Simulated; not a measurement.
# Mg2Si: stress in a strained cell

Aim: deform Mg2Si (equal xx and yy strain of -2 %) and compute stress, forces and field gradients with LAPW, PAW and all-electron datasets made for the crystal.

Method: DFT LDA, scalar-relativistic.

### Step 1. The structure to begin with

Symmetry: Fm-3m, No. 225, cubic system. The conventional cell has a = 6.390 Å, b = 6.390 Å, c = 6.390 Å, α = 90.00°, β = 90.00°, γ = 90.00°. Mg (site symmetry -43m) is surrounded by 4 Si at 2.77 Å. Si (site symmetry m-3m) has 8 Mg at 2.77 Å in its first shell of neighbours.

As a file:

```xyz
3
Lattice="0.0000 3.1950 3.1950 3.1950 0.0000 3.1950 3.1950 3.1950 0.0000" Properties=species:S:1:pos:R:3 pbc="T T T"
Mg    1.5975    1.5975    1.5975
Mg    4.7925    4.7925    4.7925
Si    0.0000    0.0000    0.0000
```

Atoms are numbered in the order of the input: Mg1, Mg2, Si3.

### Step 2. The deformed structure

Space group Fm-3m before, I4/mmm after.

### Step 3. All-electron LAPW

Input file input.yaml:

```yaml
crystal:
  lattice:
    - [0.0, 3.1311, 3.195]
    - [3.1311, 0.0, 3.195]
    - [3.1311, 3.1311, 0.0]
  atoms:
    - { symbol: Mg, position: [0.25, 0.25, 0.25] }
    - { symbol: Mg, position: [0.75, 0.75, 0.75] }
    - { symbol: Si, position: [0.0, 0.0, 0.0] }
kpoints:
  mp_grid: { grid: [11, 11, 11] }
  band_path:
    path:
      - [0.0, 0.0, 0.0]
      - [0.0, 0.5, 0.5]
      - [0.25, 0.75, 0.5]
      - [0.0, 0.5, 0.0]
      - [0.0, 0.0, 0.0]
      - [0.5, 0.5, 0.0]
      - [0.37005, 0.62995, 0.0]
      - [-0.37005, 0.37005, 0.0]
      - [0.0, 0.0, 0.0]
    npoints: 5
scf:
  occupations: { method: fermi_dirac, width: 0.05 }
hamiltonian:
  xc: lda
  pseudopotentials: { kind: all_electron, lapw: { basis_error: 0.001 } }
output:
  forces: true
  stress: true
  eigenvalues: true
```

Started as:

```console
dft run input.yaml --threads 1 --pin off --max-ram 4096MiB --backend cpu --events-out ev --progress --plain --runs-dir out
```

Log, shortened:

```text
LAPW: plane waves up to 6.337 Å⁻¹, error target 1.0e-3 eV per atom; small_component_spin mean_spin; Mg in spheres of 1.409 Å, 10 of its electrons in bands, Dirac shells []; Si in spheres of 1.321 Å, 12 of its electrons in bands, Dirac shells []
[...]
Pseudopotentials: kind: all_electron
Pseudopotential: Mg, LAPW, valence charge 10, Koelling and Harmon's equation, gaussian nucleus
Pseudopotential: Si, LAPW, valence charge 12, Koelling and Harmon's equation, gaussian nucleus
Functional definition: SPW92
[...]
Crystal: 3 atoms, lattice volume = 62.646 Å³
Basis set: ecut = 152.98780878621815 eV, 275 PW (Γ), FFT grids on a1−a2, a2, a3, exchange–correlation at level 2
Bands: 20, of which v1, the nominal top of the filled ones, is band 16 counted from 1 (15 counted from 0)
Symmetry: 16 space group operations
Space group: I4/mmm (ITA 139), of the structure as read, at distance tolerance 4.0e-5 Å
k-points: 126 of 1331
[...]
SCF iter   1: F=—  HF=-18724.777851 eV  |F-HF|=—  |Δ(HF+E_count)|=         —  Δρ=3.37e-2  dr2=1.76e0  ethr=5.49e-3  ⟨swp⟩=2.0  Hψ=17680  notcnv=0
[...]
SCF iter   7: F=-18724.177201 eV  HF=-18724.177201 eV  |F-HF|=5.97e-10  |Δ(HF+E_count)|=   2.65e-9  Δρ=2.16e-6  dr2=1.93e-9  ethr=8.38e-10  ⟨swp⟩=2.1  Hψ=6705  notcnv=0
[...]
NSCF: frozen V_eff on 41 k-points
SCF converged after 7 iterations
Free energy (F): -18724.177201 eV
[...]
E sigma→0 (E₀):  -18724.176767 eV
Entropy (-TS):   -0.000868 eV (-0.289 meV/atom)
Fermi energy:    6.211724 eV
[...]
--- Forces (eV/Å), atoms counted from 1 ---
  atom   1  Mg     0.00000000     0.00000000     0.00000000
  atom   2  Mg    -0.00000000     0.00000000     0.00000000
  atom   3  Si    -0.00000000     0.00000000     0.00000000
[...]
--- Stress (GPa, compression-positive) ---
       -0.548198       0.000000       0.000000
        0.000000      -0.548198       0.000000
        0.000000       0.000000      -2.460068
  P = ⅓ Tr σ = -1.1855 GPa (-11.855 kbar)
--- Band table (eV; the first three rows and the last of 126) ---
  k-point 0: bands = ["-126.1552", "-82.9917", "-82.9890", "-82.9890", "-69.1035", "-69.0997", "-36.5313", "-36.5313", "-36.5245", "-36.5134", "-36.5134", "-36.5114", "-3.1085", "6.0489", "6.1407", "6.1407", "7.9665", "8.6244", "8.6244", "8.7254"]
[...]
```

Run time: 9.2 s. Hardware: 1 thread of Intel Xeon 6975P-C (Granite Rapids), shared host; peak memory 0.44 GiB.

Read from it: pressure -1.19 GPa; gap 0.08 eV, indirect from Γ to X.

### Step 4. PAW with frozen cores

Input file input.yaml:

```yaml
crystal:
  lattice:
    - [0.0, 3.1311, 3.195]
    - [3.1311, 0.0, 3.195]
    - [3.1311, 3.1311, 0.0]
  atoms:
    - { symbol: Mg, position: [0.25, 0.25, 0.25] }
    - { symbol: Mg, position: [0.75, 0.75, 0.75] }
    - { symbol: Si, position: [0.0, 0.0, 0.0] }
kpoints:
  mp_grid: { grid: [11, 11, 11] }
scf:
  occupations: { method: fermi_dirac, width: 0.05 }
hamiltonian:
  xc: lda
  pseudopotentials: { kind: paw }
output:
  forces: true
  stress: true
  eigenvalues: true
  efg: { contact_densities: true }
```

Started as:

```console
dft run input.yaml --threads 1 --pin off --max-ram 4096MiB --backend cpu --events-out ev --progress --plain --runs-dir out
```

Log, shortened:

```text
[...]
Pseudopotentials: kind: paw
Pseudopotential: Mg, paw, valence charge 10, recommended cutoff 420 eV (normal)
Pseudopotential: Si, paw, valence charge 4, recommended cutoff 420 eV (normal)
[... 1 set-up line as earlier in the session ...]
[...]
Crystal: 3 atoms, lattice volume = 62.646 Å³
Basis set: ecut = 420 eV, 1243 PW (Γ)
Bands: 16, of which v1, the nominal top of the filled ones, is band 12 counted from 1 (11 counted from 0)
[... 2 set-up lines as earlier in the session ...]
k-points: 126 of 1331
[...]
SCF iter   1: F=—  HF=-4412.381920 eV  |F-HF|=—  |Δ(HF+E_count)|=         —  Δρ=7.71e-3  dr2=4.58e-2  ethr=1.77e-3  ⟨swp⟩=5.7  Hψ=10110  notcnv=0
[...]
SCF iter   7: F=-4412.362578 eV  HF=-4412.362578 eV  |F-HF|=3.10e-9  |Δ(HF+E_count)|=   1.28e-7  Δρ=3.67e-6  dr2=1.12e-8  ethr=4.17e-10  ⟨swp⟩=5.5  Hψ=8133  notcnv=0
[...]
--- Stress (GPa, compression-positive) ---
       -0.557862       0.000000       0.000000
        0.000000      -0.557862       0.000000
        0.000000       0.000000      -2.467941
  P = ⅓ Tr σ = -1.1946 GPa (-11.946 kbar)
--- PAW observables at the nuclei: V_zz in 10²¹ V/m², potentials from the cell's mean, atoms counted from 1 ---
  atom   1  Mg V_zz =    -0.008866   η = 0.0000   by run symmetry: allowed
            electrostatic potential = -1098.830342 V   contact ρ = 7716.343368 e/Å³
  atom   2  Mg V_zz =    -0.008866   η = 0.0000   by run symmetry: allowed
            electrostatic potential = -1098.830342 V   contact ρ = 7716.343368 e/Å³
  atom   3  Si V_zz =    +0.232962   η = 0.0000   by run symmetry: allowed
            electrostatic potential = -1358.289852 V   contact ρ = 12692.475322 e/Å³
--- Band table (eV; the first three rows and the last of 126) ---
  k-point 0: bands = ["-69.3211", "-69.3173", "-36.7566", "-36.7566", "-36.7496", "-36.7387", "-36.7387", "-36.7366", "-3.3195", "5.8392", "5.9310", "5.9310", "7.7570", "8.4101", "8.4101", "8.5112"]
[...]
```

It took 3.3 s on 1 thread of Intel Xeon 6975P-C (Granite Rapids), shared host; peak memory 0.45 GiB.

Read from it: pressure -1.19 GPa; Vzz Mg1 -0.01 (η = 0.00), Si3 0.23 (η = 0.00) (10²¹ V/m²).

### Step 5. Datasets made for this crystal

input.yaml: that of step 4 with these lines changed.

```diff
@@ -15,3 +15,3 @@
   xc: lda
-  pseudopotentials: { kind: paw }
+  pseudopotentials: { kind: all_electron, datasets: crystal }
 output:
```

Started as:

```console
dft run input.yaml --threads 1 --pin off --max-ram 4096MiB --backend cpu --events-out ev --progress --plain --runs-dir out
```

Log, shortened:

```text
[...]
band count auto-derived: 9 (N_el = 8.0; filled up to band 4; 8 by the electrons, moments and atoms)
[...]
[... 1 set-up line as earlier in the session ...]
Pseudopotential: Mg, paw, valence charge 10, recommended cutoff 140 eV (normal), Koelling and Harmon's equation, gaussian nucleus
Pseudopotential: Si, paw, valence charge 4, recommended cutoff 140 eV (normal), Koelling and Harmon's equation, gaussian nucleus
[... 1 set-up line as earlier in the session ...]
[...]
Crystal: 3 atoms, lattice volume = 62.646 Å³
Basis set: ecut = 140 eV, 259 PW (Γ)
Bands: 9, of which v1, the nominal top of the filled ones, is band 4 counted from 1 (3 counted from 0)
[... 2 set-up lines as earlier in the session ...]
k-points: 126 of 1331
[...]
--- Stress (GPa, compression-positive) ---
       -0.552599       0.000000       0.000000
        0.000000      -0.552599       0.000000
        0.000000      -0.000000      -2.463389
  P = ⅓ Tr σ = -1.1895 GPa (-11.895 kbar)
  It holds what live shells' own plane waves past their cutoff add
--- PAW observables at the nuclei: V_zz in 10²¹ V/m², potentials from the cell's mean, atoms counted from 1 ---
  atom   1  Mg V_zz =    -0.007268   η = 0.0000   by run symmetry: allowed
            electrostatic potential = -1096.877739 V   contact ρ = 7720.615721 e/Å³
  atom   2  Mg V_zz =    -0.007268   η = 0.0000   by run symmetry: allowed
            electrostatic potential = -1096.877739 V   contact ρ = 7720.615721 e/Å³
  atom   3  Si V_zz =    +0.237678   η = 0.0000   by run symmetry: allowed
            electrostatic potential = -1354.944771 V   contact ρ = 12701.286677 e/Å³
--- Band table (eV; the first three rows and the last of 126) ---
  k-point 0: bands = ["-3.1086", "6.0490", "6.1407", "6.1407", "7.9665", "8.6243", "8.6243"]
[...]
```

Run time: 4.1 s. Hardware: 1 thread of Intel Xeon 6975P-C (Granite Rapids), shared host; peak memory 0.45 GiB.

Read from it: pressure -1.19 GPa; Vzz Mg1 -0.01 (η = 0.00), Si3 0.24 (η = 0.00) (10²¹ V/m²).

### Step 6. Stress and forces compared

Stress (GPa, compression positive):

```csv
method,xx,yy,zz,yz,xz,xy
LAPW,-0.55,-0.55,-2.46,0.00,0.00,0.00
PAW,-0.56,-0.56,-2.47,0.00,0.00,0.00
crystal datasets,-0.55,-0.55,-2.46,0.00,0.00,0.00
```

```
          method  pressure (GPa)  gap on the k mesh (eV)  Vzz Mg1 (10²¹ V/m²)  Vzz Si3 (10²¹ V/m²)  SCF cycles, by the record's count
            LAPW           -1.19                    0.14                    –                    –                                  7
             PAW           -1.19                       –                -0.01                 0.23                                  7
crystal datasets           -1.19                       –                -0.01                 0.24                                  7
```

### Step 7. Results

| quantity | value |
| --- | --- |
| pressure | LAPW -1.19, PAW -1.19, crystal datasets -1.19 GPa |
| largest shear or deviatoric stress (LAPW) | 1.27 GPa |

What this shows: The largest part of the stress beyond the pressure is 1.27 GPa in size, in the zz component; the atoms are carried along and not relaxed. No run of the undeformed cell stands beside it, so pressure and stress hold what the given cell had before the change, as far as its symmetry allows. PAW: stress within 0.01 GPa of LAPW. Crystal datasets: stress within 0.01 GPa of LAPW.
